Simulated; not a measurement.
# CH₄AlNS: a spread of methods and bases, part 2 of 2

Gaussian basis; the settings change from run to run. Earlier steps stand in the parts before.

### 7 B2PLYP/aug-cc-pVDZ

This run has relativity set to scalar.

File in.yaml:

```yaml
crystal:
  periodic: [false, false, false]
  atoms:
    - {symbol: Al, position_ang: [-0.190717, 1.924754, -0.484578]}
    - {symbol: N, position_ang: [-0.228509, 0.224813, -0.075597]}
    - {symbol: C, position_ang: [-0.177066, -0.976370, 0.218048]}
    - {symbol: S, position_ang: [1.343997, -1.842378, 0.502646]}
    - {symbol: H, position_ang: [-0.125443, 2.305628, -2.016223]}
    - {symbol: H, position_ang: [-0.257698, 2.962720, 0.704287]}
    - {symbol: H, position_ang: [-1.060287, -1.619822, 0.330618]}
    - {symbol: H, position_ang: [0.787924, -3.036447, 0.765000]}
basis:
  gaussian: {orbitals: aug-cc-pVDZ}
hamiltonian: {xc: {name: B2PLYP}, pseudopotentials: {relativity: scalar}}
output: {forces: true}
```

The run is started by

```sh
$ dft run in.yaml --threads 2 --pin off --events-out ev --progress --plain --max-ram 4352MiB
```

The log of the run, cut to the lines that bear on the results:

```text
Functional definition: B2PLYP
  name "B2PLYP"
  cite "Grimme, J. Chem. Phys. 124, 034108 (2006) doi:10.1063/1.2148954"
  cite "Becke, Phys. Rev. A 38, 3098 (1988) doi:10.1103/PhysRevA.38.3098"
  cite "Lee, Yang & Parr, Phys. Rev. B 37, 785 (1988) doi:10.1103/PhysRevB.37.785"
[...]
1357 factors; integrals over basis functions are off by at most 8.9e-4 eV
[...]
mean field -20048.26980362 eV, -736.7603260776 hartree, gradient 7.1e-6 eV, S^2 0.000000; 0 other end points of the search recorded, 0 dependent functions left out
12 core orbitals not correlated: weight in the atoms' cores, before any rotation towards them, 1.000 or more for the frozen orbitals, at most 0.000 for the correlated occupied ones
reference -20048.27001422 eV, -736.7603338171 hartree; 11, 11 occupied and 113, 113 virtual orbitals, 1357 factors
second order -17.70368035 eV of doubles, -0.00000000 eV of singles
[...]
Total energy: -20053.05000791 eV, -736.9359953454 hartree
Relativity: scalar
Atom 0 at    -0.190717     1.924754    -0.484578 Å, force     0.020024     0.860798    -0.207123 eV/Å
Atom 1 at    -0.228509     0.224813    -0.075597 Å, force    -0.087240     0.376587    -0.095901 eV/Å
Atom 2 at    -0.177066    -0.976370     0.218048 Å, force    -0.312872    -0.753088     0.167186 eV/Å
Atom 3 at     1.343997    -1.842378     0.502646 Å, force     0.630689    -0.075783     0.049190 eV/Å
Atom 4 at    -0.125443     2.305628    -2.016223 Å, force    -0.000471    -0.008602     0.017755 eV/Å
Atom 5 at    -0.257698     2.962720     0.704287 Å, force     0.000746    -0.015468    -0.011922 eV/Å
Atom 6 at    -1.060287    -1.619822     0.330618 Å, force    -0.153342    -0.121567     0.021965 eV/Å
Atom 7 at     0.787924    -3.036447     0.765000 Å, force    -0.097534    -0.262878     0.058849 eV/Å
Dipole moment:    -0.160656    -0.330548     0.072235 e Å
```

Wall time 12 s (2 threads of Arm Neoverse V1, shared host); peak memory 0.51 GiB.

Largest force 0.886 eV/Å, dipole 1.80 D.

### 8 HSE06/ANO-RCC-VTZP

Options: charge +1, multiplicity 2, restricted open-shell orbitals, atoms shaken by 0.15 Å, finite nuclei, D3(BJ) dispersion, high accuracy.

File in.yaml:

```yaml
crystal:
  periodic: [false, false, false]
  atoms:
    - {symbol: Al, position_ang: [-0.273139, 2.065374, -0.404767]}
    - {symbol: N, position_ang: [-0.348573, 0.315684, 0.149602]}
    - {symbol: C, position_ang: [-0.356647, -0.813762, 0.134287]}
    - {symbol: S, position_ang: [1.142607, -1.712792, 0.192538]}
    - {symbol: H, position_ang: [-0.058438, 2.337898, -1.820618]}
    - {symbol: H, position_ang: [-0.239784, 2.962772, 0.812390]}
    - {symbol: H, position_ang: [-0.993710, -1.649183, 0.510267]}
    - {symbol: H, position_ang: [0.779086, -2.697486, 0.845805]}
basis:
  gaussian: {orbitals: ANO-RCC-VTZP, nuclear_model: gaussian}
total_charge: 1
magnetization: {spin_polarized: false, initial_magnetization: 1}
hamiltonian: {xc: {name: HSE06}, dispersion: d3bj}
accuracy: high
```

The command is unchanged.

The log of the run, cut to the lines that bear on the results:

```text
Functional definition: HSE06
  name "HSE06"
  cite "Heyd, Scuseria & Ernzerhof, J. Chem. Phys. 118, 8207 (2003) doi:10.1063/1.1564060"
  cite "Krukau, Vydrov, Izmaylov & Scuseria, J. Chem. Phys. 125, 224106 (2006) doi:10.1063/1.2404663"
  cite "Heyd & Scuseria, J. Chem. Phys. 120, 7274 (2004) doi:10.1063/1.1668634"
  cite "Ernzerhof & Perdew, J. Chem. Phys. 109, 3313 (1998) doi:10.1063/1.476928"
  cite "Perdew, Burke & Ernzerhof, Phys. Rev. Lett. 77, 3865 (1996) doi:10.1103/PhysRevLett.77.3865"
  parent pbe
[...]
  # The whole range is PBE's own exchange, as in plane waves. The composition of these papers is wPBEh.
[...]
3426 factors; integrals over basis functions are off by at most 3.5e-9 eV
150 factors; integrals over basis functions are off by at most 1.1e-9 eV
[...]
mean field -20048.39834809 eV, -736.7650499998 hartree, gradient 1.5e-8 eV, S^2 0.750000; 3 other end points of the search recorded, 0 dependent functions left out
reference -20048.39835500 eV, -736.7650502538 hartree; 23, 22 occupied and 161, 162 virtual orbitals, 3426 factors
Total energy: -20048.51828695 eV, -736.7694576716 hartree
Relativity: scalar
```

It took 1.9 min on 2 threads of Arm Neoverse V1, shared host; peak memory 1.3 GiB.

### 9 PBE0-DH/6-31++G**

Options: charge +1, multiplicity 2, high accuracy.

File in.yaml:

```yaml
crystal:
  periodic: [false, false, false]
  atoms:
    - {symbol: Al, position_ang: [-0.190717, 1.924754, -0.484578]}
    - {symbol: N, position_ang: [-0.228509, 0.224813, -0.075597]}
    - {symbol: C, position_ang: [-0.177066, -0.976370, 0.218048]}
    - {symbol: S, position_ang: [1.343997, -1.842378, 0.502646]}
    - {symbol: H, position_ang: [-0.125443, 2.305628, -2.016223]}
    - {symbol: H, position_ang: [-0.257698, 2.962720, 0.704287]}
    - {symbol: H, position_ang: [-1.060287, -1.619822, 0.330618]}
    - {symbol: H, position_ang: [0.787924, -3.036447, 0.765000]}
basis:
  gaussian: {orbitals: "6-31++G**"}
total_charge: 1
magnetization: {spin_polarized: true, initial_magnetization: 1}
hamiltonian: {xc: {name: PBE0-DH}}
accuracy: high
```

Same command.

The log of the run, cut to the lines that bear on the results:

```text
Functional definition: PBE0-DH
  name "PBE0-DH"
  cite "Brémond & Adamo, J. Chem. Phys. 135, 024106 (2011) doi:10.1063/1.3604569"
  cite "Perdew, Burke & Ernzerhof, Phys. Rev. Lett. 77, 3865 (1996) doi:10.1103/PhysRevLett.77.3865"
[...]
2190 factors; integrals over basis functions are off by at most 5.0e-9 eV
[...]
mean field -20000.98639143 eV, -735.0226927296 hartree, gradient 2.7e-8 eV, S^2 0.765540; 4 other end points of the search recorded, 0 dependent functions left out
12 core orbitals not correlated: weight in the atoms' cores, before any rotation towards them, 1.000 or more for the frozen orbitals, at most 0.000 for the correlated occupied ones
reference -20000.98639587 eV, -735.0226928929 hartree; 11, 10 occupied and 85, 86 virtual orbitals, 2190 factors
second order -15.46230822 eV of doubles, -0.00000000 eV of singles
Total energy: -20002.91918440 eV, -735.0937215611 hartree
```

It took 22 s on 2 threads of Arm Neoverse V1, shared host; peak memory 0.68 GiB.

⟨S²⟩ 0.766.

### 10 wB97/aug-cc-pVTZ

in.yaml, as its differences from that of step 9:

```diff
@@ -12,6 +12,4 @@
 basis:
-  gaussian: {orbitals: "6-31++G**"}
-total_charge: 1
-magnetization: {spin_polarized: true, initial_magnetization: 1}
-hamiltonian: {xc: {name: PBE0-DH}}
-accuracy: high
+  gaussian: {orbitals: aug-cc-pVTZ}
+hamiltonian: {xc: {name: wB97}}
+output: {forces: true}
```

The command is unchanged.

The log of the run, cut to the lines that bear on the results:

```text
Functional definition: wB97
  name "wB97"
  cite "Chai & Head-Gordon, J. Chem. Phys. 128, 084106 (2008) doi:10.1063/1.2834918"
  cite "Becke, J. Chem. Phys. 107, 8554 (1997) doi:10.1063/1.475007"
[...]
  # The coefficients of nought are those of the uniform gas.
[...]
      + integral(e_c_pw_opposite_spin*poly(b97_u_opposite, 1, cos1, cos2, cos3, cos4))
1347 factors; their error is unknown
648 factors; integrals over basis functions are off by at most 4.0e-5 eV
[...]
mean field -20025.01091916 eV, -735.9055778392 hartree, gradient 2.2e-5 eV, S^2 0.000000; 0 other end points of the search recorded, 0 dependent functions left out
[...]
reference -20025.01090071 eV, -735.9055771611 hartree; 23, 23 occupied and 261, 261 virtual orbitals, 1347 factors
Total energy: -20025.01090071 eV, -735.9055771611 hartree
Atom 0 at    -0.190717     1.924754    -0.484578 Å, force    -0.004440     0.280291    -0.068051 eV/Å
Atom 1 at    -0.228509     0.224813    -0.075597 Å, force     0.002965    -0.068247     0.016882 eV/Å
Atom 2 at    -0.177066    -0.976370     0.218048 Å, force    -0.068120    -0.192905     0.043331 eV/Å
Atom 3 at     1.343997    -1.842378     0.502646 Å, force    -0.022538    -0.145347     0.034047 eV/Å
Atom 4 at    -0.125443     2.305628    -2.016223 Å, force    -0.000783    -0.003566     0.065709 eV/Å
Atom 5 at    -0.257698     2.962720     0.704287 Å, force     0.004951    -0.032857    -0.056724 eV/Å
Atom 6 at    -1.060287    -1.619822     0.330618 Å, force     0.012459     0.040277    -0.009112 eV/Å
Atom 7 at     0.787924    -3.036447     0.765000 Å, force     0.075506     0.122353    -0.026083 eV/Å
Dipole moment:    -0.172930    -0.335219     0.072770 e Å
```

Run time: 17 s. Hardware: 2 threads of Arm Neoverse V1, shared host; peak memory 0.75 GiB.

Largest force 0.288 eV/Å, dipole 1.85 D.

### 11 All runs side by side

```csv
level,charge,multiplicity,geometry,functions,energy (eV),time
CAM-B3LYP/6-31G*,0,1,shaken,76,-20017.559,5.5 s
wB97X/def2-TZVPD,0,1,shaken,199,-20024.781,13 s
BLYP/6-31G*,1,2,relaxed,76,-20013.659,6 s
PBE/def2-SVP,0,1,relaxed,84,-20005.386,0.75 s
RPBE/x2c-TZVPPall,0,3,relaxed,202,-20064.411,19 s
B2PLYP/aug-cc-pVDZ,0,1,relaxed,136,-20053.050,12 s
HSE06/ANO-RCC-VTZP,1,2,shaken,184,-20048.518,1.9 min
PBE0-DH/6-31++G**,1,2,relaxed,108,-20002.919,22 s
wB97/aug-cc-pVTZ,0,1,relaxed,284,-20025.011,17 s
```

### 12 Results

This closing draws on all 2 parts.

| quantity | value |
| --- | --- |
| runs | 9 |
| quickest | PBE/def2-SVP, 0.75 s |
| slowest | HSE06/ANO-RCC-VTZP, 1.9 min |
| spread of total energies, same state and geometry | 47.7 eV |
| dipole, same state and geometry | 1.80 to 2.30 D |

**Reading.** Run time spans a factor of 151, from PBE/def2-SVP to HSE06/ANO-RCC-VTZP. The jobs differ in tasks and options as well as level. Total energies at one charge and spin differ by 48 eV between levels, so only differences within one level mean anything. Some of these runs are scalar-relativistic and others not, which shifts the totals of all-electron atoms past neon by eV; core potentials, where a basis has them, take the core out of the total altogether. At the PBE0-D4/def2-TZVP geometry and in the same state, runs without warnings or point charges leave forces up to 0.93 eV/Å (PBE/def2-SVP), against 21.6 eV/Å where the atoms were moved. At that geometry and state the dipole changes by 28 % between the lowest and highest value.
